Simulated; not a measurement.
**SiH3Se+: single points off equilibrium**

The atoms stand at a structure displaced at random from a GFN2-xTB minimum. How far do the functionals agree with CCSD(T) there?

The runs use an electronic-structure code, Gaussian basis; single points in def2-TZVPP.

Cores are frozen in the correlated methods. Filled d shells of the heavier atoms are correlated.

**1. The system as given**

SMILES `[SiH2+][SeH]`, 5 atoms, charge 1, spin multiplicity 1.

Atoms are counted from 1 here; the program's logs count them from 0.

Bond lengths: Si1–Se2 2.232 Å, Si1–H3 1.490 Å, Si1–H4 1.419 Å, Se2–H5 1.416 Å. Angles: Se2–Si1–H3 126.6°, Se2–Si1–H4 124.3°, H3–Si1–H4 108.8°, Si1–Se2–H5 97.5°.

Geometry (Å):

```xyz
5
charge 1, multiplicity 1
Si   -0.1739   -0.6150    0.0858
Se    1.2073    1.1270   -0.1129
H    -0.7821   -1.1261    1.3467
H    -0.4807   -1.5159   -0.9667
H     0.2253    2.1118   -0.3774
```

**2. CCSD(T)/def2-TZVPP**

Contents of run/in.yaml:

```yaml
crystal:
  periodic: [false, false, false]
  atoms:
    - {symbol: Si, position_ang: [-0.173900, -0.615000, 0.085800]}
    - {symbol: Se, position_ang: [1.207300, 1.127000, -0.112900]}
    - {symbol: H, position_ang: [-0.782100, -1.126100, 1.346700]}
    - {symbol: H, position_ang: [-0.480700, -1.515900, -0.966700]}
    - {symbol: H, position_ang: [0.225300, 2.111800, -0.377400]}
basis:
  gaussian: {orbitals: def2-TZVPP}
total_charge: 1
correlation: {method: ccsd_t}
output: {forces: true}
```

The command line of these runs was not kept.

What it wrote (excerpt; [...] marks lines left out):

```text
Functional definition: HF
  name "HF"
  cite "Fock, Z. Phys. 61, 126 (1930) doi:10.1007/BF01340294"
  parent pbe
[...]
791 factors; integrals over basis functions are off by at most 9.9e-4 eV
[...]
mean field -73205.07292424 eV, -2690.2368097851 hartree, gradient 1.6e-6 eV, S^2 0.000000; 0 other end points of the search recorded, 0 dependent functions left out
14 core orbitals not correlated: weight in the atoms' cores, before any rotation towards them, 1.000 or more for the frozen orbitals, at most 0.000 for the correlated occupied ones
reference -73205.07292424 eV, -2690.2368097851 hartree; 11, 11 occupied and 107, 107 virtual orbitals, 791 factors
second order -10.06518150 eV of doubles, -0.00000000 eV of singles
cycle   1  -10.40437815 eV  change   -3.4e-1 eV  update   7.5e-2
[...]
cycle  14  -10.76902033 eV  change    2.8e-6 eV  update   1.4e-6
perturbative correction -0.38094121 eV, -0.0139993311 hartree
[...]
Total energy: -73216.22288577 eV, -2690.6465633139 hartree
Atom 0 at    -0.173900    -0.615000     0.085800 Å, force    -0.098752     0.611841     1.041569 eV/Å
Atom 1 at     1.207300     1.127000    -0.112900 Å, force     1.070157    -1.191228     0.292131 eV/Å
Atom 2 at    -0.782100    -1.126100     1.346700 Å, force     0.264926     0.410778    -0.139127 eV/Å
Atom 3 at    -0.480700    -1.515900    -0.966700 Å, force    -0.051954    -0.529614    -1.010561 eV/Å
Atom 4 at     0.225300     2.111800    -0.377400 Å, force    -1.184378     0.698223    -0.184012 eV/Å
Dipole moment:    -0.713904    -0.646561     0.057799 e Å
```

Wall time 34 s (4 threads, shared host); peak memory 1 GiB.

**3. PBE0-D4/def2-TZVPP**

run/in.yaml: that of step 2 with these lines changed.

```diff
@@ -11,3 +11,3 @@
 total_charge: 1
-correlation: {method: ccsd_t}
-output: {forces: true}
+hamiltonian: {xc: pbe0, dispersion: d4}
+output: {forces: true, orbitals: {seedname: orbitals}}
```

The log in run was not kept; the run's report gives a total energy of -73256.382381 eV.

It took 1.1 s on 4 threads, shared host; peak memory 0.23 GiB.

**4. wB97M-V/def2-TZVPP**

run/in.yaml: that of step 3 with these lines changed.

```diff
@@ -11,3 +11,3 @@
 total_charge: 1
-hamiltonian: {xc: pbe0, dispersion: d4}
-output: {forces: true, orbitals: {seedname: orbitals}}
+hamiltonian: {xc: {name: wB97M-V}}
+output: {forces: true}
```

The log in run was not kept; the run's report gives a total energy of -73263.002342 eV.

Run time: 4 s. Hardware: 4 threads, shared host; peak memory 0.31 GiB.

**5. r2SCAN-D4/def2-TZVPP**

run/in.yaml: that of step 4 with these lines changed.

```diff
@@ -11,3 +11,3 @@
 total_charge: 1
-hamiltonian: {xc: {name: wB97M-V}}
+hamiltonian: {xc: r2scan, dispersion: d4}
 output: {forces: true}
```

What it wrote (excerpt; [...] marks lines left out):

```text
Functional definition: r2SCAN
  name "r2SCAN"
  cite "Furness, Kaplan, Ning, Perdew & Sun, J. Phys. Chem. Lett. 11, 8208 (2020) doi:10.1021/acs.jpclett.0c02405"
  cite "Furness, Kaplan, Ning, Perdew & Sun, J. Phys. Chem. Lett. 11, 9248 (2020) doi:10.1021/acs.jpclett.0c03077"
  parent r2scan
[...]
852 factors; their error is unknown
[...]
mean field -73266.30372480 eV, -2692.4870002020 hartree, gradient 1.6e-5 eV, S^2 0.000000; 0 other end points of the search recorded, 0 dependent functions left out
[...]
reference -73266.30373554 eV, -2692.4870005969 hartree; 25, 25 occupied and 107, 107 virtual orbitals, 852 factors
Total energy: -73266.31959234 eV, -2692.4875833233 hartree
Atom 0 at    -0.173900    -0.615000     0.085800 Å, force     0.008485     0.803178     1.011824 eV/Å
Atom 1 at     1.207300     1.127000    -0.112900 Å, force     1.092854    -1.357317     0.312873 eV/Å
Atom 2 at    -0.782100    -1.126100     1.346700 Å, force     0.219250     0.367772    -0.026383 eV/Å
Atom 3 at    -0.480700    -1.515900    -0.966700 Å, force    -0.058636    -0.605429    -1.098660 eV/Å
Atom 4 at     0.225300     2.111800    -0.377400 Å, force    -1.261953     0.791796    -0.199654 eV/Å
Dipole moment:    -0.705649    -0.632251     0.055346 e Å
```

Run time: 1.8 s. Hardware: 4 threads, shared host; peak memory 0.16 GiB.

**6. PBE-D4/def2-TZVPP**

run/in.yaml: that of step 5 with these lines changed.

```diff
@@ -11,3 +11,3 @@
 total_charge: 1
-hamiltonian: {xc: r2scan, dispersion: d4}
+hamiltonian: {xc: pbe, dispersion: d4}
 output: {forces: true}
```

The log in run was not kept; the run's report gives a total energy of -73253.500055 eV.

Wall time 0.96 s (4 threads, shared host); peak memory 0.14 GiB.

**7. LC-wPBE/def2-TZVPP**

run/in.yaml: that of step 6 with these lines changed.

```diff
@@ -11,3 +11,3 @@
 total_charge: 1
-hamiltonian: {xc: pbe, dispersion: d4}
+hamiltonian: {xc: {name: LC-wPBE}}
 output: {forces: true}
```

The log in run was not kept; the run's report gives a total energy of -73255.853771 eV.

Wall time 1.4 s (4 threads, shared host); peak memory 0.23 GiB.

**8. HSE06-D4/def2-TZVPP**

run/in.yaml: that of step 7 with these lines changed.

```diff
@@ -11,3 +11,3 @@
 total_charge: 1
-hamiltonian: {xc: {name: LC-wPBE}}
+hamiltonian: {xc: hse06, dispersion: d4}
 output: {forces: true}
```

The log in run was not kept; the run's report gives a total energy of -73256.279573 eV.

Run time: 1.5 s. Hardware: 4 threads, shared host; peak memory 0.24 GiB.

**9. The levels compared**

| method | RMS force component (eV/Å) | RMS error against CCSD(T) (eV/Å) | angle to CCSD(T) forces (°) |
| --- | --- | --- | --- |
| CCSD(T) | 0.712 | reference | reference |
| PBE0-D4 | 0.778 | 0.097 | 5.5 |
| wB97M-V | 0.718 | 0.040 | 3.2 |
| r2SCAN-D4 | 0.767 | 0.090 | 5.6 |
| PBE-D4 | 0.866 | 0.210 | 10.5 |
| LC-wPBE | 0.726 | 0.108 | 8.5 |
| HSE06-D4 | 0.779 | 0.098 | 5.5 |

Energy less the free neutral atoms in their ground states at the same level (atoms from separate runs):

Differences are taken before rounding.

| method | rung | energy less atoms (kJ/mol) | from CCSD(T) (kJ/mol) |
| --- | --- | --- | --- |
| PBE-D4 | GGA | -445.9 | -22.5 |
| r2SCAN-D4 | meta-GGA | -449.7 | -26.2 |
| PBE0-D4 | hybrid | -432.6 | -9.1 |
| HSE06-D4 | screened hybrid | -433.4 | -9.9 |
| LC-wPBE | range-separated hybrid | -403.8 | +19.7 |
| wB97M-V | range-separated hybrid | -454.0 | -30.5 |
| Hartree-Fock | wavefunction | -155.8 | +267.6 |
| MP2 | wavefunction | -419.5 | +4.0 |
| CCSD | wavefunction | -410.0 | +13.5 |
| CCSD(T) | wavefunction | -423.5 | 0 |

Cost and force error (times from a shared host):

| method | time | RMS force error (eV/Å) |
| --- | --- | --- |
| CCSD(T) | 34 s | 0 |
| PBE0-D4 | 1.1 s | 0.097 |
| wB97M-V | 4 s | 0.040 |
| r2SCAN-D4 | 1.8 s | 0.090 |
| PBE-D4 | 0.96 s | 0.210 |
| LC-wPBE | 1.4 s | 0.108 |
| HSE06-D4 | 1.5 s | 0.098 |

**10. Results**

| quantity | value |
| --- | --- |
| energy less free atoms, CCSD(T)/def2-TZVPP | -423.5 kJ/mol |
| RMS force component | 0.712 to 0.866 eV/Å over the methods |
| RMS force error | PBE0-D4 0.097, wB97M-V 0.040, r2SCAN-D4 0.090, PBE-D4 0.210, LC-wPBE 0.108, HSE06-D4 0.098 eV/Å |
| HOMO and LUMO, PBE0-D4 | -13.17 and -9.72 eV |
| T1 diagnostic | 0.011 |

What this shows: Against CCSD(T) the functionals' energies less atoms differ by -30.5 to +19.7 kJ/mol, PBE-D4 by -22.5 kJ/mol. A larger basis would deepen the CCSD(T) value, while the functionals are nearly converged already, so the order here is not reliable. For forces wB97M-V does best and PBE-D4 worst. Frozen-core CCSD(T) forces in triple zeta carry basis errors of their own, and this is one geometry, so small gaps rank nothing.
